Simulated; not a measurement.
# CaGa4: a trial structure relaxed, part 2 of 3

The task: take a trial cell of CaGa4 to zero force and stress.

DFT PBE, scalar-relativistic, plane waves, PAW. The steps go on from the part before.

## (3) A loose first relaxation

input.yaml, as its differences from that of step 2:

```diff
@@ -24 +24,6 @@
   eigenvalues: true
+relax:
+  adjacent_minimum: "off"
+  f_tol: 0.04
+  max_steps: 70
+  cell: { stress_tol: 0.4 }
```

Launch:

```bash
$ dft run input.yaml --threads 1 --pin off --max-ram 2560MiB --backend cpu --events-out ev --progress --plain --runs-dir out
```

Standard output:

```text
Warning: RAYON_NUM_THREADS=1 ignored (pool sized by the plan → 1); use --threads N
Engine: dft, aarch64-unknown-linux-gnu
Pseudopotentials: kind: paw
Pseudopotential: Ca, paw, valence charge 10, recommended cutoff 420 eV (normal), Ca.paw
Pseudopotential: Ga, paw, valence charge 13, recommended cutoff 420 eV (normal), Ga.paw
Functional definition: PBE
  parameter kappa = 0.804
  parameter beta = 0.06672455060314922
  exchange = pbe_x(kappa = kappa, mu = beta*pi^2/3)
  correlation = pbe_c(beta = beta)
Crystal: 5 atoms, lattice volume = 100.397 Å³
Basis set: ecut = 420 eV, 1961 PW (Γ), exchange–correlation on 72×72×72 points (8 copies of the dense FFT grid, shifted against one another)
Bands: 38, of which v1, the nominal top of the filled ones, is band 31 counted from 1 (30 counted from 0)
Symmetry: 48 space group operations
Space group: Im-3m (ITA 229), of the structure as read, at distance tolerance 4.6e-5 Å
k-points: 8 of 64
Non-local potential: Ca, projectors of the file, l = 0: 3, l = 1: 2, l = 2: 2
Non-local potential: Ga, projectors of the file, l = 0: 2, l = 1: 2, l = 2: 3, l = 3: 1
PAW form: soft (Blöchl's): semilocal exchange-correlation on the pseudo side does not see the compensation charge
PAW one-centre angular grid: Ca, 110 points (default); XC on 64 Gauss nodes
PAW one-centre angular grid: Ga, 590 points (default); XC on 64 Gauss nodes
Initial density: superposition of atomic densities (neutral atoms: chi_scale 0, normalization atom), corrected by the library's trained network
Initial wavefunctions: pseudopotential atomic-orbital guess
Functional: x = pbe(κ = 0.804, μ = 0.2195149727645171), c = pbe(β = 0.06672455060314922)
SCF iter   1: F=—  HF=-16944.862005 eV  |F-HF|=—  |Δ(HF+E_count)|=         —  Δρ=2.87e-3  dr2=2.31e-2  ethr=1.77e-3  ⟨swp⟩=8.2  Hψ=1320  notcnv=0
preconditioner: auto → Resta (q_TF=auto, 2.518 Å⁻¹)  ε∞=4.4  [insulator: Δε(μ)=0.098 eV  Ē_g=15.630 eV  σ=0.100 eV  W_gap=0.51  n_scr=18 (ndim 8)  ℏωp=28.7 eV  f_vac=0.000  D(μ)=5.03/eV (n_scr^D=42)  ε∞_Penn≈4.4]
SCF iter   2: F=—  HF=-16944.857870 eV  |F-HF|=—  |Δ(HF+E_count)|=   4.14e-3  Δρ=1.12e-3  dr2=2.71e-3  ethr=3.73e-5  ⟨swp⟩=1.4  Hψ=376  notcnv=0
preconditioner: auto → Kerker (q_TF=auto, 2.518 Å⁻¹)  [metal: Δε(μ)=0.075 eV  Ē_g=15.621 eV  σ=0.100 eV  W_gap=0.40  n_scr=18 (ndim 8)  ℏωp=28.7 eV  f_vac=0.000  D(μ)=5.43/eV (n_scr^D=54)]
SCF iter   3: F=—  HF=-16944.857271 eV  |F-HF|=—  |Δ(HF+E_count)|=   5.99e-4  Δρ=4.27e-4  dr2=2.94e-4  ethr=4.38e-6  ⟨swp⟩=2.0  Hψ=349  notcnv=0
SCF iter   4: F=—  HF=-16944.857207 eV  |F-HF|=—  |Δ(HF+E_count)|=   6.42e-5  Δρ=1.83e-4  dr2=3.89e-5  ethr=4.74e-7  ⟨swp⟩=2.0  Hψ=531  notcnv=0
SCF iter   5: F=—  HF=-16944.857182 eV  |F-HF|=—  |Δ(HF+E_count)|=   2.52e-5  Δρ=8.04e-5  dr2=7.98e-6  ethr=6.27e-8  ⟨swp⟩=2.0  Hψ=509  notcnv=0
SCF iter   6: F=—  HF=-16944.857182 eV  |F-HF|=—  |Δ(HF+E_count)|=   7.46e-7  Δρ=1.91e-5  dr2=5.42e-7  ethr=1.29e-8  ⟨swp⟩=2.1  Hψ=374  notcnv=0
SCF iter   7: F=-16944.857183 eV  HF=-16944.857183 eV  |F-HF|=1.45e-8  |Δ(HF+E_count)|=   1.93e-7  Δρ=6.30e-6  dr2=3.58e-8  ethr=1.61e-10  ⟨swp⟩=8.2  Hψ=1359  notcnv=0
SCF 1 converged in 7 iterations: F = -16944.857183 eV  dr2 = 3.58e-8
relax step   1: F+E_penalty+E_count = -16944.85718258 eV  Δ(F+E_penalty+E_count) = +0.000e0 eV  max|allowed force component| = 1.262e-29 eV/Å  Δτ_max = 0.0000 Å  P = +19.043 GPa  Ω = 100.397 Å³  (7 SCF iters, dr2 threshold 1.00e-7 eV, accepted)
Crystal: 5 atoms, lattice volume = 115.808 Å³
Basis set: ecut = 420 eV, 2243 PW (Γ), exchange–correlation on 72×72×72 points (8 copies of the dense FFT grid, shifted against one another)
Initial density: handed on by an earlier stage of this run
Initial wavefunctions: those handed on with the density
iter 1 solved again at ethr=5.46e-4 eV; its pass at ethr=3.10e-3 eV (dr2=3.39e-1 eV) is discarded
SCF iter   1: F=—  HF=-16946.253778 eV  |F-HF|=—  |Δ(HF+E_count)|=         —  Δρ=9.52e-3  dr2=3.38e-1  ethr=5.46e-4  ⟨swp⟩=1.1  Hψ=1729  notcnv=0
preconditioner: auto → LDOS  [insulator: Δε(μ)=0.221 eV  Ē_g=15.505 eV  σ=0.100 eV  W_gap=0.88  n_scr=18 (ndim 8)  ℏωp=26.7 eV  f_vac=0.015  D(μ)=2.06/eV (n_scr^D=12)  ε∞_Penn≈4.0  β→1.0]
SCF iter   2: F=—  HF=-16946.148162 eV  |F-HF|=—  |Δ(HF+E_count)|=   1.06e-1  Δρ=5.17e-3  dr2=2.13e-2  ethr=5.45e-4  ⟨swp⟩=3.5  Hψ=649  notcnv=0  defer=1
preconditioner: auto → Resta (q_TF=auto, 2.458 Å⁻¹)  ε∞=4.1  [insulator: Δε(μ)=0.125 eV  Ē_g=15.202 eV  σ=0.100 eV  W_gap=0.58  n_scr=18 (ndim 8)  ℏωp=26.7 eV  f_vac=0.005  D(μ)=5.13/eV (n_scr^D=42)  ε∞_Penn≈4.1  β→0.5]
SCF iter   3: F=—  HF=-16946.143287 eV  |F-HF|=—  |Δ(HF+E_count)|=   4.88e-3  Δρ=1.63e-3  dr2=2.17e-3  ethr=3.43e-5  ⟨swp⟩=2.0  Hψ=547  notcnv=0  defer=1
SCF iter   4: F=—  HF=-16946.142489 eV  |F-HF|=—  |Δ(HF+E_count)|=   7.99e-4  Δρ=9.26e-4  dr2=6.55e-4  ethr=3.50e-6  ⟨swp⟩=2.1  Hψ=558  notcnv=0  defer=1
SCF iter   5: F=—  HF=-16946.142691 eV  |F-HF|=—  |Δ(HF+E_count)|=   2.03e-4  Δρ=2.54e-4  dr2=6.09e-5  ethr=1.06e-6  ⟨swp⟩=2.6  Hψ=569  notcnv=0  defer=1
SCF iter   6: F=—  HF=-16946.142693 eV  |F-HF|=—  |Δ(HF+E_count)|=   1.55e-6  Δρ=4.28e-5  dr2=2.39e-6  ethr=9.83e-8  ⟨swp⟩=2.1  Hψ=545  notcnv=0  defer=1
SCF iter   7: F=-16946.142694 eV  HF=-16946.142694 eV  |F-HF|=5.07e-8  |Δ(HF+E_count)|=   1.42e-6  Δρ=5.97e-6  dr2=6.92e-8  ethr=8.06e-10  ⟨swp⟩=7.9  Hψ=1401  notcnv=0
SCF 2 converged in 7 iterations: F = -16946.142694 eV  dr2 = 6.92e-8
relax step   2: F+E_penalty+E_count = -16946.14269443 eV  Δ(F+E_penalty+E_count) = -1.286e0 eV  max|allowed force component| = 1.430e-28 eV/Å  Δτ_max = 0.0000 Å  P = +8.902 GPa  Ω = 115.808 Å³  energy of the carried Pulay correction = -3.035e-3 eV  (7 SCF iters, dr2 threshold 5.00e-7 eV, accepted)
Crystal: 5 atoms, lattice volume = 132.720 Å³
Basis set: ecut = 420 eV, 2587 PW (Γ), exchange–correlation on 72×72×72 points (8 copies of the dense FFT grid, shifted against one another)
iter 1 solved again at ethr=3.93e-4 eV; its pass at ethr=3.10e-3 eV (dr2=2.44e-1 eV) is discarded
SCF iter   1: F=—  HF=-16946.782385 eV  |F-HF|=—  |Δ(HF+E_count)|=         —  Δρ=7.27e-3  dr2=2.43e-1  ethr=3.93e-4  ⟨swp⟩=1.0  Hψ=1723  notcnv=0
preconditioner: auto → LDOS  [metal: Δε(μ)=0.098 eV  Ē_g=15.230 eV  σ=0.100 eV  W_gap=0.49  n_scr=42 (ndim 8)  ℏωp=25.0 eV  f_vac=0.027  D(μ)=4.07/eV (n_scr^D=18)  β→1.0]
SCF iter   2: F=—  HF=-16946.707705 eV  |F-HF|=—  |Δ(HF+E_count)|=   7.47e-2  Δρ=4.26e-3  dr2=2.31e-2  ethr=3.92e-4  ⟨swp⟩=3.9  Hψ=599  notcnv=0
SCF iter   3: F=—  HF=-16946.717880 eV  |F-HF|=—  |Δ(HF+E_count)|=   1.02e-2  Δρ=3.93e-3  dr2=1.76e-2  ethr=3.73e-5  ⟨swp⟩=3.1  Hψ=770  notcnv=0
SCF iter   4: F=—  HF=-16946.706263 eV  |F-HF|=—  |Δ(HF+E_count)|=   1.16e-2  Δρ=1.01e-3  dr2=1.47e-3  ethr=2.84e-5  ⟨swp⟩=3.0  Hψ=707  notcnv=0
SCF iter   5: F=—  HF=-16946.705606 eV  |F-HF|=—  |Δ(HF+E_count)|=   6.57e-4  Δρ=2.10e-4  dr2=7.12e-5  ethr=2.38e-6  ⟨swp⟩=2.0  Hψ=533  notcnv=0
SCF iter   6: F=—  HF=-16946.705640 eV  |F-HF|=—  |Δ(HF+E_count)|=   3.34e-5  Δρ=7.47e-5  dr2=5.81e-6  ethr=1.15e-7  ⟨swp⟩=2.0  Hψ=560  notcnv=0
SCF iter   7: F=-16946.705640 eV  HF=-16946.705640 eV  |F-HF|=3.71e-8  |Δ(HF+E_count)|=   6.52e-7  Δρ=1.17e-5  dr2=2.09e-7  ethr=8.06e-10  ⟨swp⟩=5.9  Hψ=1647  notcnv=0
the search or the solves at the SCF's close seem to have found levels that the self-consistency loop had missed (the run counts 1). By its estimate they hold under 1e-12 electrons; where the run keeps them, the occupations were computed again with them
SCF 3 converged in 7 iterations: F = -16946.705640 eV  dr2 = 2.09e-7
relax step   3: F+E_penalty+E_count = -16946.70564030 eV  Δ(F+E_penalty+E_count) = -5.629e-1 eV  max|allowed force component| = 9.761e-29 eV/Å  Δτ_max = 0.0000 Å  P = +2.387 GPa  Ω = 132.720 Å³  energy of the carried Pulay correction = -5.908e-3 eV  (7 SCF iters, dr2 threshold 5.00e-7 eV, accepted)
Crystal: 5 atoms, lattice volume = 140.209 Å³
Basis set: ecut = 420 eV, 2731 PW (Γ), exchange–correlation on 72×72×72 points (8 copies of the dense FFT grid, shifted against one another)
iter 1 solved again at ethr=6.00e-5 eV; its pass at ethr=3.10e-3 eV (dr2=3.72e-2 eV) is discarded
SCF iter   1: F=—  HF=-16946.777077 eV  |F-HF|=—  |Δ(HF+E_count)|=         —  Δρ=2.72e-3  dr2=3.76e-2  ethr=6.00e-5  ⟨swp⟩=1.6  Hψ=1692  notcnv=0
preconditioner: auto → LDOS  [metal: Δε(μ)=0.043 eV  Ē_g=15.058 eV  σ=0.100 eV  W_gap=0.24  n_scr=42 (ndim 8)  ℏωp=24.3 eV  f_vac=0.026  D(μ)=6.37/eV (n_scr^D=54)  β→1.0]
SCF iter   2: F=—  HF=-16946.765985 eV  |F-HF|=—  |Δ(HF+E_count)|=   1.11e-2  Δρ=1.49e-3  dr2=5.68e-3  ethr=6.00e-5  ⟨swp⟩=2.0  Hψ=385  notcnv=0
SCF iter   3: F=—  HF=-16946.766259 eV  |F-HF|=—  |Δ(HF+E_count)|=   2.75e-4  Δρ=7.47e-4  dr2=1.64e-3  ethr=9.17e-6  ⟨swp⟩=2.1  Hψ=551  notcnv=0
SCF iter   4: F=—  HF=-16946.766199 eV  |F-HF|=—  |Δ(HF+E_count)|=   6.01e-5  Δρ=7.27e-4  dr2=4.55e-4  ethr=2.65e-6  ⟨swp⟩=2.9  Hψ=680  notcnv=0
SCF iter   5: F=—  HF=-16946.765778 eV  |F-HF|=—  |Δ(HF+E_count)|=   4.21e-4  Δρ=1.29e-4  dr2=2.57e-5  ethr=7.34e-7  ⟨swp⟩=3.0  Hψ=718  notcnv=0
SCF iter   6: F=—  HF=-16946.765802 eV  |F-HF|=—  |Δ(HF+E_count)|=   2.36e-5  Δρ=4.28e-5  dr2=2.65e-6  ethr=4.15e-8  ⟨swp⟩=2.0  Hψ=554  notcnv=0
SCF iter   7: F=-16946.765803 eV  HF=-16946.765803 eV  |F-HF|=7.41e-8  |Δ(HF+E_count)|=   1.69e-6  Δρ=9.26e-6  dr2=7.83e-8  ethr=8.06e-10  ⟨swp⟩=8.1  Hψ=1380  notcnv=0
SCF 4 converged in 7 iterations: F = -16946.765803 eV  dr2 = 7.83e-8
relax step   4: F+E_penalty+E_count = -16946.76580342 eV  Δ(F+E_penalty+E_count) = -6.016e-2 eV  max|allowed force component| = 9.845e-29 eV/Å  Δτ_max = 0.0000 Å  P = +0.278 GPa  Ω = 140.209 Å³  energy of the carried Pulay correction = -7.054e-3 eV  (7 SCF iters, dr2 threshold 5.00e-7 eV, accepted)
Basis set: ecut = 420 eV, 2731 PW (Γ), exchange–correlation on 80×80×80 points (8 copies of the dense FFT grid, shifted against one another)
Initial wavefunctions: pseudopotential atomic-orbital guess (no wavefunctions were taken with the density)
iter 1 solved again at ethr=1.31e-6 eV; its pass at ethr=3.10e-3 eV (dr2=8.12e-4 eV) is discarded
SCF iter   1: F=—  HF=-16946.669421 eV  |F-HF|=—  |Δ(HF+E_count)|=         —  Δρ=3.44e-3  dr2=1.10e-3  ethr=1.31e-6  ⟨swp⟩=2.4  Hψ=1886  notcnv=0
preconditioner: auto → LDOS  [metal: Δε(μ)=0.054 eV  Ē_g=15.040 eV  σ=0.100 eV  W_gap=0.28  n_scr=42 (ndim 8)  ℏωp=24.3 eV  f_vac=0.022  D(μ)=7.29/eV (n_scr^D=78)  β→1.0]
SCF iter   2: F=—  HF=-16946.816141 eV  |F-HF|=—  |Δ(HF+E_count)|=   1.47e-1  Δρ=1.23e-3  dr2=1.55e-3  ethr=1.31e-6  ⟨swp⟩=2.6  Hψ=544  notcnv=0
SCF iter   3: F=—  HF=-16946.813281 eV  |F-HF|=—  |Δ(HF+E_count)|=   2.86e-3  Δρ=4.49e-4  dr2=1.30e-4  ethr=1.31e-6  ⟨swp⟩=2.0  Hψ=525  notcnv=0
SCF iter   4: F=—  HF=-16946.814438 eV  |F-HF|=—  |Δ(HF+E_count)|=   1.16e-3  Δρ=1.29e-4  dr2=3.04e-5  ethr=2.10e-7  ⟨swp⟩=2.1  Hψ=514  notcnv=0
SCF iter   5: F=—  HF=-16946.814555 eV  |F-HF|=—  |Δ(HF+E_count)|=   1.17e-4  Δρ=2.65e-5  dr2=2.81e-6  ethr=4.91e-8  ⟨swp⟩=2.0  Hψ=359  notcnv=0
SCF iter   6: F=—  HF=-16946.814553 eV  |F-HF|=—  |Δ(HF+E_count)|=   1.40e-6  Δρ=5.10e-6  dr2=1.08e-7  ethr=4.53e-9  ⟨swp⟩=2.0  Hψ=365  notcnv=0
SCF iter   7: F=—  HF=-16946.814553 eV  |F-HF|=—  |Δ(HF+E_count)|=   1.02e-8  Δρ=1.51e-6  dr2=6.24e-9  ethr=1.74e-10  ⟨swp⟩=2.0  Hψ=366  notcnv=0
SCF iter   8: F=-16946.814553 eV  HF=-16946.814553 eV  |F-HF|=2.73e-10  |Δ(HF+E_count)|=  2.29e-10  Δρ=5.24e-7  dr2=6.15e-10  ethr=5.16e-12  ⟨swp⟩=4.0  Hψ=901  notcnv=0
SCF 5 converged in 8 iterations: F = -16946.814553 eV  dr2 = 6.15e-10
relax step   5: F+E_penalty+E_count = -16946.81455340 eV  Δ(F+E_penalty+E_count) = -4.875e-2 eV  max|allowed force component| = 5.343e-29 eV/Å  Δτ_max = 0.0000 Å  P = +1.087 GPa  Ω = 140.209 Å³  stress off target by 1.09e0 GPa  SCF on the basis re-selected at this cell (its energy is not comparable with the rows above)  (8 SCF iters)
basis re-selected at this cell: Δ(F+E_penalty+E_count) = -4.875e-2 eV, ΔP = +0.809 GPa vs the last step (what re-selecting the basis moved, of the pressure what is left beyond the Pulay correction that the steps carried, after the strain that the cell walked since its last selection, with what the two solves' SCF thresholds leave and, on support functions, any second-order correction that the steps lacked; it is no measure of the basis error at this ecutwfc). The dense FFT grid was sized anew with the basis: this SCF ran on 40×40×40 points, the steps before it on 36×36×36, so part of this shift can come from that change (see relax.cell in the input reference). This SCF's stress stands 1.09e0 GPa from its target on what of the cell is left free (relax.cell.stress_tol is 4.00e-1 GPa) and its largest allowed force component is 5.34e-29 eV/Å (relax.f_tol is 4.00e-2 eV/Å): not within both, so this SCF does not close the relaxation
Crystal: 5 atoms, lattice volume = 144.345 Å³
Basis set: ecut = 420 eV, 2779 PW (Γ), exchange–correlation on 80×80×80 points (8 copies of the dense FFT grid, shifted against one another)
iter 1 solved again at ethr=1.67e-5 eV; its pass at ethr=3.10e-3 eV (dr2=1.03e-2 eV) is discarded
SCF iter   1: F=—  HF=-16946.835277 eV  |F-HF|=—  |Δ(HF+E_count)|=         —  Δρ=1.38e-3  dr2=1.03e-2  ethr=1.67e-5  ⟨swp⟩=1.1  Hψ=1534  notcnv=0
preconditioner: auto → LDOS  [metal: Δε(μ)=0.016 eV  Ē_g=15.003 eV  σ=0.100 eV  W_gap=0.09  n_scr=42 (ndim 8)  ℏωp=23.9 eV  f_vac=0.025  D(μ)=7.03/eV (n_scr^D=54)  β→1.0]
SCF iter   2: F=—  HF=-16946.832650 eV  |F-HF|=—  |Δ(HF+E_count)|=   2.63e-3  Δρ=9.41e-4  dr2=1.96e-3  ethr=1.66e-5  ⟨swp⟩=3.0  Hψ=544  notcnv=0
SCF iter   3: F=—  HF=-16946.833189 eV  |F-HF|=—  |Δ(HF+E_count)|=   5.39e-4  Δρ=9.82e-4  dr2=1.42e-3  ethr=3.15e-6  ⟨swp⟩=2.0  Hψ=525  notcnv=0
SCF iter   4: F=—  HF=-16946.832277 eV  |F-HF|=—  |Δ(HF+E_count)|=   9.12e-4  Δρ=2.91e-4  dr2=1.88e-4  ethr=2.30e-6  ⟨swp⟩=2.0  Hψ=521  notcnv=0
SCF iter   5: F=—  HF=-16946.832278 eV  |F-HF|=—  |Δ(HF+E_count)|=   1.04e-6  Δρ=6.42e-5  dr2=7.59e-6  ethr=3.03e-7  ⟨swp⟩=2.0  Hψ=547  notcnv=0
SCF iter   6: F=-16946.832282 eV  HF=-16946.832282 eV  |F-HF|=1.39e-7  |Δ(HF+E_count)|=   3.75e-6  Δρ=1.06e-5  dr2=2.33e-7  ethr=8.06e-10  ⟨swp⟩=5.2  Hψ=1568  notcnv=0
SCF 6 converged in 6 iterations: F = -16946.832282 eV  dr2 = 2.33e-7
relax step   6: F+E_penalty+E_count = -16946.83228205 eV  Δ(F+E_penalty+E_count) = -1.773e-2 eV  max|allowed force component| = 1.354e-29 eV/Å  Δτ_max = 0.0000 Å  P = +0.351 GPa  Ω = 144.345 Å³  energy of the carried Pulay correction = -5.912e-4 eV  (6 SCF iters, dr2 threshold 5.00e-7 eV, accepted)
iter 1 solved again at ethr=9.19e-7 eV; its pass at ethr=3.10e-3 eV (dr2=5.70e-4 eV) is discarded
SCF iter   1: F=—  HF=-16946.827855 eV  |F-HF|=—  |Δ(HF+E_count)|=         —  Δρ=3.92e-4  dr2=8.85e-6  ethr=9.19e-7  ⟨swp⟩=2.9  Hψ=1947  notcnv=0
preconditioner: auto → LDOS  [metal: Δε(μ)=0.020 eV  Ē_g=14.950 eV  σ=0.100 eV  W_gap=0.11  n_scr=42 (ndim 8)  ℏωp=23.9 eV  f_vac=0.024  D(μ)=7.34/eV (n_scr^D=78)  β→1.0]
SCF iter   2: F=—  HF=-16946.832784 eV  |F-HF|=—  |Δ(HF+E_count)|=   4.93e-3  Δρ=2.36e-5  dr2=1.08e-6  ethr=1.43e-8  ⟨swp⟩=2.5  Hψ=534  notcnv=0
SCF iter   3: F=—  HF=-16946.832778 eV  |F-HF|=—  |Δ(HF+E_count)|=   5.87e-6  Δρ=1.64e-5  dr2=3.61e-7  ethr=1.74e-9  ⟨swp⟩=2.0  Hψ=525  notcnv=0
SCF iter   4: F=—  HF=-16946.832777 eV  |F-HF|=—  |Δ(HF+E_count)|=   1.18e-6  Δρ=9.75e-6  dr2=1.10e-7  ethr=5.82e-10  ⟨swp⟩=2.0  Hψ=522  notcnv=0
SCF iter   5: F=—  HF=-16946.832779 eV  |F-HF|=—  |Δ(HF+E_count)|=   1.79e-6  Δρ=1.72e-6  dr2=9.78e-9  ethr=1.77e-10  ⟨swp⟩=3.0  Hψ=533  notcnv=0
SCF iter   6: F=-16946.832779 eV  HF=-16946.832779 eV  |F-HF|=5.68e-10  |Δ(HF+E_count)|=   3.29e-8  Δρ=5.49e-7  dr2=1.08e-9  ethr=5.16e-12  ⟨swp⟩=4.1  Hψ=976  notcnv=0
SCF 7 converged in 6 iterations: F = -16946.832779 eV  dr2 = 1.08e-9
relax step   7: F+E_penalty+E_count = -16946.83277864 eV  Δ(F+E_penalty+E_count) = -4.966e-4 eV  max|allowed force component| = 7.744e-30 eV/Å  Δτ_max = 0.0000 Å  P = +0.345 GPa  Ω = 144.345 Å³  stress off target by 3.45e-1 GPa  SCF on the basis re-selected at this cell (its energy is not comparable with the rows above)  (6 SCF iters)
basis re-selected at this cell: Δ(F+E_penalty+E_count) = -4.966e-4 eV, ΔP = -0.006 GPa vs the last step (what re-selecting the basis moved, of the pressure what is left beyond the Pulay correction that the steps carried, after the strain that the cell walked since its last selection, with what the two solves' SCF thresholds leave and, on support functions, any second-order correction that the steps lacked; it is no measure of the basis error at this ecutwfc). This SCF's stress stands 3.45e-1 GPa from its target on what of the cell is left free (relax.cell.stress_tol is 4.00e-1 GPa) and its largest allowed force component is 7.74e-30 eV/Å (relax.f_tol is 4.00e-2 eV/Å): within both
SCF converged after 6 iterations
Free energy (F): -16946.832779 eV
Harris-Foulkes:  -16946.832779 eV  (|F-HF|=5.68e-10)
Internal energy: -16946.796139 eV  (E = F + TS)
E sigma→0 (E₀):  -16946.814459 eV
Entropy (-TS):   -0.036640 eV (-7.328 meV/atom)
Fermi energy:    5.339400 eV
--- Per-component energies (eV) ---
  E_band       = -516.607946
  E_kinetic    = 733.967984
  E_local      = -9463.438056  (includes V_loc(G=0)·N_el)
  E_nonlocal   = 1748.344276
  E_hartree    = 4270.714482
  E_xc         = -411.622589
  E_vxc        = -398.932213  (∫ρ·V_xc dr)
  E_paw        = -8795.164062  (= ΣΔE_a)
  E_vpaw       = -1677.978741  (= ΣTr[D̂ρ^β])
  E_aug_tail   = -0.000393  (compensation charges beyond the density's cutoff)
  E_ewald      = -5029.597779
  E_smearing   = -0.036640  (= −TS)
  E_closure    = 0.000000  (closes the sum)
  Σ components = -16946.832779   (vs F -16946.832779, Δ=0.00e0)
--- Forces (eV/Å), atoms counted from 1 ---
  atom   1  Ca    -0.00000000     0.00000000     0.00000000
  atom   2  Ga     0.00000000     0.00000000    -0.00000000
  atom   3  Ga     0.00000000    -0.00000000     0.00000000
  atom   4  Ga     0.00000000    -0.00000000    -0.00000000
  atom   5  Ga     0.00000000    -0.00000000    -0.00000000
  max |Σ_I F_I| component: 1.67e-29 eV/Å
--- Stress (GPa, compression-positive) ---
        0.344993       0.000000       0.000000
        0.000000       0.344993      -0.000000
        0.000000       0.000000       0.344993
  P = ⅓ Tr σ = 0.3450 GPa (3.450 kbar)
--- Band table (eV; the first three rows and the last of 8) ---
  k-point 0: bands = ["-35.0259", "-16.1663", "-16.1663", "-16.1663", "-9.4980", "-9.4980", "-9.4862", "-9.4528", "-9.4528", "-9.4528", "-9.4493", "-9.4493", "-9.4324", "-9.4324", "-9.4324", "-9.4024", "-9.4024", "-9.4024", "-9.3805", "-9.3805", "-9.3805", "-9.3404", "-9.3404", "-9.3404", "-2.5929", "1.2441", "1.2441", "1.2441", "4.7933", "4.7933", "4.7933", "5.1640", "5.1640", "5.1640", "7.6442", "7.6442", "9.9106", "10.5487"]
  k-point 1: bands = ["-35.0258", "-16.1743", "-16.1704", "-16.1666", "-9.4890", "-9.4762", "-9.4736", "-9.4546", "-9.4441", "-9.4413", "-9.4391", "-9.4384", "-9.4349", "-9.4285", "-9.4249", "-9.4091", "-9.4015", "-9.4010", "-9.3893", "-9.3838", "-9.3837", "-9.3638", "-9.3518", "-9.3512", "-2.1895", "0.4421", "0.9576", "1.1420", "4.3661", "4.6902", "5.2247", "5.3350", "5.3548", "6.2465", "7.6775", "8.1864", "9.2683", "9.4049"]
  k-point 2: bands = ["-35.0256", "-16.1823", "-16.1744", "-16.1669", "-9.4729", "-9.4678", "-9.4598", "-9.4386", "-9.4345", "-9.4304", "-9.4285", "-9.4207", "-9.4176", "-9.4168", "-9.4160", "-9.4158", "-9.4132", "-9.4124", "-9.3993", "-9.3979", "-9.3885", "-9.3878", "-9.3684", "-9.3665", "-1.1936", "-0.9074", "0.7306", "1.0544", "4.0019", "4.5133", "5.8150", "6.0460", "6.1212", "6.6542", "6.9845", "8.5755", "8.6043", "9.0047"]
  k-point 7: bands = ["-35.0253", "-16.1826", "-16.1826", "-16.1826", "-9.4886", "-9.4886", "-9.4886", "-9.4446", "-9.4446", "-9.4446", "-9.4188", "-9.4188", "-9.4188", "-9.4076", "-9.4054", "-9.4054", "-9.4054", "-9.3992", "-9.3992", "-9.3992", "-9.3733", "-9.3733", "-9.3382", "-9.3382", "-0.3507", "-0.3507", "-0.3507", "2.5133", "2.9597", "2.9597", "3.7359", "5.3134", "5.3134", "5.3134", "9.9861", "9.9861", "9.9861", "10.1139"]
--- Relaxed structure (5 steps of the walk, 5 accepted, 2 SCFs on fresh bases) ---
  F+E_penalty+E_count = -16946.83277864 eV   max|allowed force component| = 7.744e-30 eV/Å   (the final SCF, on the basis selected at the relaxed cell)
  cell:  # Å, volume = 144.3454 Å³
    - [-3.3045650958487953, 3.3045650958487953, 3.3045650958487953]
    - [3.3045650958487953, -3.3045650958487953, 3.3045650958487953]
    - [3.3045650958487953, 3.3045650958487953, -3.3045650958487953]
  atoms:
    - { symbol: Ca, position: [-1.685583710911094e-35, -9.318674173805654e-36, 9.181634848099156e-36] }
    - { symbol: Ga, position: [0.0, 0.0, 0.5] }
    - { symbol: Ga, position: [0.0, 0.5, 0.0] }
    - { symbol: Ga, position: [0.5, 0.0, 0.0] }
    - { symbol: Ga, position: [0.5, 0.5, 0.5] }
```

Run time: 21 s. Hardware: 1 thread of Arm Neoverse V1, shared host; peak memory 0.39 GiB.

Relaxation path:

```csv
step,energy from step 1 (eV/cell),largest force component (eV/Å),pressure (GPa),volume (Å³)
1,0.0000,0.0000,19.04,100.40
2,-1.2855,0.0000,8.90,115.81
3,-1.8485,0.0000,2.39,132.72
4,-1.9086,0.0000,0.28,140.21
5,-1.9574,0.0000,1.09,140.21
6,-1.9751,0.0000,0.35,144.35
7,-1.9756,0.0000,0.34,144.35
```

Step 1 is the start. Steps 5, 7 each repeat the geometry before them on a plane-wave basis chosen anew, so the energy can jump there without any move.

Lengths and angles in the start's conventional setting:

|  | before | after | change |
| --- | --- | --- | --- |
| a (Å) | 5.856 | 6.609 | +12.9 % |
| b (Å) | 5.856 | 6.609 | +12.9 % |
| c (Å) | 5.856 | 6.609 | +12.9 % |
| volume (Å³/atom) | 20.08 | 28.87 | +43.8 % |
| shortest distance (Å) | 2.536 | 2.862 | +12.9 % |
| space group (0.01 Å) | Im-3m | Im-3m | same |

Forces and stress were held to the start's 48 operations: a distortion of lower symmetry was not tested.

(Continued in part 3 of 3.)
